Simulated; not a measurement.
# ZnO: N on a O site, part 2 of 3

What does N on a O site do to the electrons of ZnO (P4_2/mnm host)? The defect is relaxed in a supercell and its densities are compared with the perfect crystal's.

DFT PBE, scalar-relativistic, plane waves, PAW. The steps go on from the part before.

### Step 4. The neutral defect

File input.yaml:

```yaml
crystal:
  lattice:
    - [5.51757, 5.51757, -3.258779]
    - [-5.51757, 5.51757, 3.258779]
    - [5.51757, -5.51757, 9.776337]
  atoms:
    - { symbol: Zn, position: [0.18556453, 0.1695143978, 0.1727720246] }
    - { symbol: Zn, position: [0.1804963385, 0.4200834137, 0.4206784429] }
    - { symbol: Zn, position: [0.6826327523, 0.6696897726, 0.1714350611] }
    - { symbol: Zn, position: [0.1828759273, 0.6704126785, 0.6708746168] }
    - { symbol: Zn, position: [0.183104841, 0.9196576735, 0.9211745787] }
    - { symbol: Zn, position: [0.6817657171, 0.9305674243, 0.4176588348], spin: 0.2 }
    - { symbol: Zn, position: [0.6828275108, 0.1719388186, 0.6705754855] }
    - { symbol: Zn, position: [0.6825610275, 0.4201781219, 0.920896701] }
    - { symbol: Zn, position: [0.8138682626, 0.3260383946, 0.3298834543] }
    - { symbol: Zn, position: [0.8175844852, 0.5802209651, 0.5800470687] }
    - { symbol: Zn, position: [0.3180539852, 0.8400170155, 0.3261009265], spin: 0.2 }
    - { symbol: Zn, position: [0.818147164, 0.830403135, 0.8293531946] }
    - { symbol: Zn, position: [0.8192809042, 0.0785891776, 0.0800135923] }
    - { symbol: Zn, position: [0.3174335223, 0.0805638766, 0.578740465] }
    - { symbol: Zn, position: [0.3179617402, 0.3296822456, 0.8298528772] }
    - { symbol: Zn, position: [0.3175044035, 0.5790348392, 0.0802998017] }
    - { symbol: Zn, position: [0.5004507842, 0.9833631152, 0.1723283466], spin: 0.2 }
    - { symbol: Zn, position: [0.4997151359, 0.2359806362, 0.4218484047], spin: 0.2 }
    - { symbol: Zn, position: [-0.0008324658, 0.4860548244, 0.1715487448] }
    - { symbol: Zn, position: [0.50007618, 0.4922618572, 0.6710627105] }
    - { symbol: Zn, position: [0.5009693843, 0.7381075172, 0.9199123535] }
    - { symbol: Zn, position: [-0.0004290116, 0.7358735844, 0.4211635749] }
    - { symbol: Zn, position: [0.001095199, 0.987852325, 0.6713103566] }
    - { symbol: Zn, position: [0.0011573223, 0.2381800615, 0.9218019707] }
    - { symbol: Zn, position: [0.500412931, 0.2602909688, 0.0801416555] }
    - { symbol: Zn, position: [0.4992904491, 0.5146839576, 0.3298105336] }
    - { symbol: Zn, position: [-0.0001363233, 0.7600628187, 0.079802933] }
    - { symbol: Zn, position: [0.4992994329, 0.7649904658, 0.5772448027] }
    - { symbol: Zn, position: [0.5001444794, 0.0124653019, 0.8294123528] }
    - { symbol: Zn, position: [-0.0003098898, 0.009956859, 0.330167307] }
    - { symbol: Zn, position: [-0.0002982149, 0.2612863188, 0.5802682719] }
    - { symbol: Zn, position: [0.0001712659, 0.5114602868, 0.8299510602] }
    - { symbol: "N", position: [0.5001930237, 0.0158490884, 0.3292221945], spin: 0.28 }
    - { symbol: O, position: [0.5004726049, 0.2659887892, 0.5818377105] }
    - { symbol: O, position: [-0.0037149918, 0.5087517857, 0.3294439908] }
    - { symbol: O, position: [0.5005964848, 0.5117727766, 0.829282054] }
    - { symbol: O, position: [0.5002033299, 0.7590246337, 0.0774784951] }
    - { symbol: O, position: [0.0008247613, 0.7616719098, 0.5804506293] }
    - { symbol: O, position: [0.0018830762, 0.0121550147, 0.8304029404] }
    - { symbol: O, position: [0.0023030896, 0.2604633737, 0.0806162444] }
    - { symbol: O, position: [0.4996988592, 0.4869175541, 0.1706983267] }
    - { symbol: O, position: [0.4999203033, 0.7421703834, 0.4190709992], spin: 0.1 }
    - { symbol: O, position: [0.0011657917, 0.9870858655, 0.1715738098] }
    - { symbol: O, position: [0.5000011721, 0.9897747951, 0.6708259408] }
    - { symbol: O, position: [0.4999208588, 0.238137978, 0.9212632116] }
    - { symbol: O, position: [-0.0008630744, 0.2368249984, 0.4211397042] }
    - { symbol: O, position: [-0.0002066072, 0.4880706079, 0.6710040021] }
    - { symbol: O, position: [-0.0006230271, 0.7377747199, 0.9208407378] }
    - { symbol: O, position: [0.6822896258, 0.1679579526, 0.1699721075] }
    - { symbol: O, position: [0.6810008836, 0.4230580528, 0.4214304629] }
    - { symbol: O, position: [0.1808202003, 0.6674501706, 0.171073903] }
    - { symbol: O, position: [0.6818413077, 0.6740022186, 0.6700136457] }
    - { symbol: O, position: [0.6831551577, 0.9213639355, 0.9206750099] }
    - { symbol: O, position: [0.1814189817, 0.9181035094, 0.4215684462] }
    - { symbol: O, position: [0.1832468487, 0.1709148619, 0.6711472626] }
    - { symbol: O, position: [0.1828540222, 0.4207483709, 0.9210292438] }
    - { symbol: O, position: [0.3186518672, 0.0774228437, 0.0797275736] }
    - { symbol: O, position: [0.3184328239, 0.3321851423, 0.3310260249] }
    - { symbol: O, position: [0.8171948823, 0.5780267842, 0.0798331781] }
    - { symbol: O, position: [0.3177159891, 0.58181426, 0.5785343022] }
    - { symbol: O, position: [0.318095684, 0.8293363316, 0.8294848288] }
    - { symbol: O, position: [0.8179665966, 0.8273366275, 0.3304020116] }
    - { symbol: O, position: [0.8187614709, 0.0782425945, 0.5809362515] }
    - { symbol: O, position: [0.8181595195, 0.3287647649, 0.8301982996] }
magnetization:
  spin_polarized: true
basis:
  ecutwfc: 420
  fft_grid_basis: typed
kpoints:
  mp_grid: { grid: [2, 2, 2] }
hamiltonian:
  xc: pbe
  pseudopotentials: { kind: paw }
scf:
  occupations: { method: gaussian, width: 0.05 }
output:
  forces: true
  stress: false
  eigenvalues: true
  bader: true
  write_density: true
  volumetric_format: npy
  populations: true
```

Started as:

```bash
$ dft run input.yaml --threads 8 --pin off --max-ram 16384MiB --backend cpu --events-out ev --progress --plain --runs-dir out
```

Log:

```text
Warning: RAYON_NUM_THREADS=8 ignored (pool sized by the plan → 8); use --threads N
Engine: dft, aarch64-unknown-linux-gnu
Pseudopotentials: kind: paw
Pseudopotential: Zn, paw, valence charge 12, recommended cutoff 420 eV (normal), Zn.paw
Pseudopotential: N, paw, valence charge 5, recommended cutoff 420 eV (normal), N.paw
Pseudopotential: O, paw, valence charge 6, recommended cutoff 420 eV (normal), O.paw
Functional definition: PBE
  parameter kappa = 0.804
  parameter beta = 0.06672455060314922
  exchange = pbe_x(kappa = kappa, mu = beta*pi^2/3)
  correlation = pbe_c(beta = beta)
Crystal: 64 atoms, lattice volume = 793.671 Å³
Basis set: ecut = 420 eV, 15551 PW (Γ), exchange–correlation on 120×120×180 points (8 copies of the dense FFT grid, shifted against one another)
Bands: 353, of which v1, the nominal top of the filled ones, is band 288 counted from 1 (287 counted from 0)
Symmetry: 1 space group operations
Space group: P1 (ITA 1), of the structure as read, at distance tolerance 9.3e-5 Å
Magnetic group: BNS 1.1 (UNI 1), of the structure as read, at distance tolerance 9.3e-5 Å
k-points: 8
Non-local potential: Zn, projectors of the file, l = 0: 2, l = 1: 2, l = 2: 3, l = 3: 1
Non-local potential: N, projectors of the file, l = 0: 2, l = 1: 2, l = 2: 1
Non-local potential: O, projectors of the file, l = 0: 2, l = 1: 2, l = 2: 1
PAW form: soft (Blöchl's): semilocal exchange-correlation on the pseudo side does not see the compensation charge
PAW one-centre angular grid: Zn, 590 points (default); XC on 64 Gauss nodes
PAW one-centre angular grid: N, 110 points (default); XC on 64 Gauss nodes
PAW one-centre angular grid: O, 110 points (default); XC on 64 Gauss nodes
Initial density: superposition of atomic densities (chi_scale 0.1, normalization cell, long waves kept (reshape's long-wave potential 0.26 eV rms))
Starting moments: Σ|m| = 1.18 μB on 6 of 64 sites
Initial wavefunctions: pseudopotential atomic-orbital guess
Functional: x = pbe(κ = 0.804, μ = 0.2195149727645171), c = pbe(β = 0.06672455060314922)
SCF iter   1: F=—  HF=-124208.802853 eV  |F-HF|=—  |Δ(HF+E_count)|=         —  Δρ=5.33e-2 (↑4.83e-2 ↓5.33e-2)  dr2=5.58e1  dr2_m=3.55e-1  M=0.014 μB ∫|m|=0.122 μB  β_m=0.30  ethr=3.10e-3  ⟨swp⟩=5.9  Hψ=20443  notcnv=0  defer=4
preconditioner: auto → Resta (q_TF=auto, 2.586 Å⁻¹)  ε∞=6.3  [insulator: Δε(μ)=0.081 eV  Ē_g=13.779 eV  σ=0.050 eV  W_gap=0.53  n_scr=238 (ndim 8)  ℏωp=31.6 eV  f_vac=0.004  D(μ)=9.35/eV (n_scr^D=32)  ε∞_Penn≈6.3]
spin=Collinear: Resta preconditioning applied to the charge; magnetization (m = ρ↑ − ρ↓) channel mixes plain (no charge-response kernel on spin).
SCF iter   2: F=—  HF=-124196.415027 eV  |F-HF|=—  |Δ(HF+E_count)|=    1.24e1  Δρ=2.80e-2 (↑2.51e-2 ↓2.80e-2)  dr2=1.73e1  dr2_m=1.63e-1  M=0.117 μB ∫|m|=0.168 μB  β_m=0.30  ethr=3.10e-3  ⟨swp⟩=2.0  Hψ=10686  notcnv=0  defer=962
preconditioner: auto → Kerker (q_TF=auto, 2.586 Å⁻¹)  [metal: Δε(μ)=0.028 eV  Ē_g=13.205 eV  σ=0.050 eV  W_gap=0.30  n_scr=238 (ndim 8)  ℏωp=31.6 eV  f_vac=0.006  D(μ)=10.57/eV (n_scr^D=40)]
spin=Collinear: Kerker preconditioning applied to the charge; magnetization (m = ρ↑ − ρ↓) channel mixes plain (no charge-response kernel on spin).
[... 7 lines left out ...]
spin-set hold released at iteration 8 (site moments contracting): the magnetisation degrees of freedom join the quasi-Newton model from the next iteration; the mixer history was flushed
[... 13 lines left out ...]
SCF iter  22: F=—  HF=-124191.654256 eV  |F-HF|=—  |Δ(HF+E_count)|=   1.84e-7  Δρ=1.97e-6 (↑1.66e-6 ↓1.97e-6)  dr2=3.12e-7  dr2_m=1.76e-9  M=0.923 μB ∫|m|=1.004 μB  β_m=0.70  ethr=1.46e-10  ⟨swp⟩=2.0  Hψ=8792  notcnv=0  defer=962
SCF iter  23: F=—  HF=-124191.654256 eV  |F-HF|=—  |Δ(HF+E_count)|=   2.25e-8  Δρ=1.06e-6 (↑9.96e-7 ↓1.06e-6)  dr2=1.47e-7  dr2_m=1.01e-9  M=0.923 μB ∫|m|=1.004 μB  β_m=0.85  ethr=5.43e-11  ⟨swp⟩=2.0  Hψ=8807  notcnv=0  defer=962
[... 117 lines left out ...]
    19     Zn     10.5687     0.0012
    20     Zn     10.5683     0.0014
    21     Zn     10.5663     0.0021
    22     Zn     10.5681     0.0014
    23     Zn     10.5712     0.0003
    24     Zn     10.5683     0.0016
    25     Zn     10.5634     0.0064
    26     Zn     10.5724     0.0005
    27     Zn     10.5660     0.0055
    28     Zn     10.5704     0.0006
    29     Zn     10.5731     0.0007
    30     Zn     10.5725     0.0004
    31     Zn     10.5717     0.0003
    32      N      6.4949     0.4174
    33      O      7.2530     0.0130
    34      O      7.2558     0.0062
    35      O      7.2563     0.0036
    36      O      7.2533     0.0137
    37      O      7.2575     0.0050
    38      O      7.2564     0.0053
    39      O      7.2554     0.0051
    40      O      7.2570     0.0049
    41      O      7.2172     0.1074
    42      O      7.2557     0.0018
    43      O      7.2573     0.0056
    44      O      7.2567     0.0038
    45      O      7.2552     0.0022
    46      O      7.2556     0.0023
    47      O      7.2560     0.0022
    48      O      7.2469     0.0277
    49      O      7.2455     0.0308
    50      O      7.2549     0.0077
    51      O      7.2543     0.0079
    52      O      7.2565     0.0033
    53      O      7.2528     0.0131
    54      O      7.2572     0.0031
    55      O      7.2576     0.0012
    56      O      7.2464     0.0296
    57      O      7.2446     0.0326
    58      O      7.2572     0.0021
    59      O      7.2542     0.0074
    60      O      7.2567     0.0032
    61      O      7.2536     0.0128
    62      O      7.2537     0.0117
    63      O      7.2571     0.0014
  spilling = 0.009460 (of n_electrons = 575.000000)
--- Bader charges: 64 sites ---
  site symbol  charge [e]  shift [e]    m [muB]
     0     Zn      1.2259     0.0119     0.0005
     1     Zn      1.2237     0.0121     0.0019
     2     Zn      1.2251     0.0120     0.0016
     3     Zn      1.2233     0.0121     0.0011
     4     Zn      1.2247     0.0121     0.0026
     5     Zn      1.1935     0.0126     0.0382
     6     Zn      1.2250     0.0120     0.0014
     7     Zn      1.2239     0.0121     0.0005
     8     Zn      1.2260     0.0119     0.0006
     9     Zn      1.2239     0.0121     0.0018
    10     Zn      1.1900     0.0124     0.0354
    11     Zn      1.2235     0.0121     0.0011
    12     Zn      1.2244     0.0121     0.0025
    13     Zn      1.2249     0.0120     0.0016
    14     Zn      1.2246     0.0120     0.0005
    15     Zn      1.2249     0.0120     0.0014
    16     Zn      1.1904     0.0131     0.0426
    17     Zn      1.1874     0.0131     0.0382
    18     Zn      1.2250     0.0121     0.0012
    19     Zn      1.2242     0.0122     0.0018
    20     Zn      1.2247     0.0123     0.0020
    21     Zn      1.2278     0.0122     0.0032
    22     Zn      1.2264     0.0122     0.0021
    23     Zn      1.2241     0.0121     0.0005
    24     Zn      1.2261     0.0121     0.0020
    25     Zn      1.2308     0.0121     0.0090
    26     Zn      1.2226     0.0120     0.0006
    27     Zn      1.2296     0.0120     0.0078
    28     Zn      1.2251     0.0120     0.0009
    29     Zn      1.2214     0.0120     0.0007
    30     Zn      1.2214     0.0121     0.0005
    31     Zn      1.2225     0.0121     0.0004
    32      N     -1.2840     0.0186     0.3628
    33      O     -1.2186     0.0120     0.0121
    34      O     -1.2199     0.0121     0.0058
    35      O     -1.2214     0.0120     0.0032
    36      O     -1.2189     0.0120     0.0128
    37      O     -1.2208     0.0122     0.0047
    38      O     -1.2210     0.0121     0.0050
    39      O     -1.2208     0.0121     0.0048
    40      O     -1.2217     0.0121     0.0046
    41      O     -1.1811     0.0110     0.1028
    42      O     -1.2221     0.0119     0.0015
    43      O     -1.2213     0.0120     0.0053
    44      O     -1.2215     0.0120     0.0035
    45      O     -1.2219     0.0119     0.0019
    46      O     -1.2218     0.0120     0.0021
    47      O     -1.2219     0.0120     0.0020
    48      O     -1.2130     0.0119     0.0260
    49      O     -1.2117     0.0118     0.0289
    50      O     -1.2209     0.0119     0.0069
    51      O     -1.2198     0.0120     0.0072
    52      O     -1.2217     0.0120     0.0030
    53      O     -1.2188     0.0118     0.0119
    54      O     -1.2220     0.0120     0.0028
    55      O     -1.2224     0.0120     0.0011
    56      O     -1.2122     0.0119     0.0278
    57      O     -1.2107     0.0118     0.0306
    58      O     -1.2222     0.0120     0.0019
    59      O     -1.2200     0.0120     0.0068
    60      O     -1.2218     0.0120     0.0029
    61      O     -1.2191     0.0119     0.0117
    62      O     -1.2194     0.0120     0.0107
    63      O     -1.2222     0.0120     0.0012
  estimated error of the sums over rays = 2.7e-4 e
```

It took 4.2 min on 8 threads of Arm Neoverse V1, shared host; peak memory 10 GiB.

Spin density, up less down.

Spin density, up less down in a lattice plane of the grid's cell (edges 8.46 and 12.51 Å, at 0.499 of the third edge), which holds Zn and N and O.

Ten even steps from '0' (-6.50 × 10⁻³ e/Å³) to '9' (508.87 × 10⁻³ e/Å³):
```
0000000000000000
0000000000000000
0000000000000000
0000000000000000
0000000000000000
0000000000000000
0000000000000000
0000000000000000
0000000000000000
0000000000000000
0000100000010000
1000100000014100
9310000000000003
2500000000000001
0000000000000000
1000000000000000
1000000000000000
0000000000000000
0000000000000000
0000000000000000
```
Columns run along the first of these edges and rows up along the second, over one cell in 16 and 20 even steps from the bottom left corner. Atoms in the plane (fractional): Zn at (0.98, 0.17), Zn at (0.24, 0.42), Zn at (0.49, 0.67), Zn at (0.74, 0.92), Zn at (0.26, 0.08), Zn at (0.51, 0.33), Zn at (0.76, 0.58), Zn at (0.01, 0.83), N at (0.02, 0.33), O at (0.27, 0.58), O at (0.51, 0.83), O at (0.76, 0.08), O at (0.49, 0.17), O at (0.74, 0.42), O at (0.99, 0.67), O at (0.24, 0.92).

> How large is the moment, and where does it sit?

- The supercell carries 0.9 μB.
- The unpaired spin is localised: about 65 % lies on the atoms within 3.2 Å of the site, which are 10 % of all atoms; mostly on the N atom at the site (40 %) and one O atom 2.8 Å from the site (10 %).

Density of the defect cell less that of the perfect one in a lattice plane of the grid's cell (edges 8.46 and 12.51 Å, at 0.499 of the third edge), which holds Zn and N and O.

Ten even steps from ' ' (-4.55 e/Å³) to '@' (2.12 e/Å³):
```
************************++******
**********************####******
++##****************************
**##****************************
********************************
****************####************
**************==%%##************
**********##************..##****
************************@@##****
********************************
******##%%****************##****
****####::**************####****
::++************==%%************
==**************++##************
********************************
%%****************************%%
  ****************************@@
********%%**********************
********++************####******
********************************
```
Columns run along the first of these edges and rows up along the second, over one cell in 16 and 20 even steps from the bottom left corner. Atoms in the plane (fractional): Zn at (0.98, 0.17), Zn at (0.24, 0.42), Zn at (0.49, 0.67), Zn at (0.74, 0.92), Zn at (0.26, 0.08), Zn at (0.51, 0.33), Zn at (0.76, 0.58), Zn at (0.01, 0.83), N at (0.02, 0.33), O at (0.27, 0.58), O at (0.51, 0.83), O at (0.76, 0.08), O at (0.49, 0.17), O at (0.74, 0.42), O at (0.99, 0.67), O at (0.24, 0.92).

(Continued in part 3 of 3.)
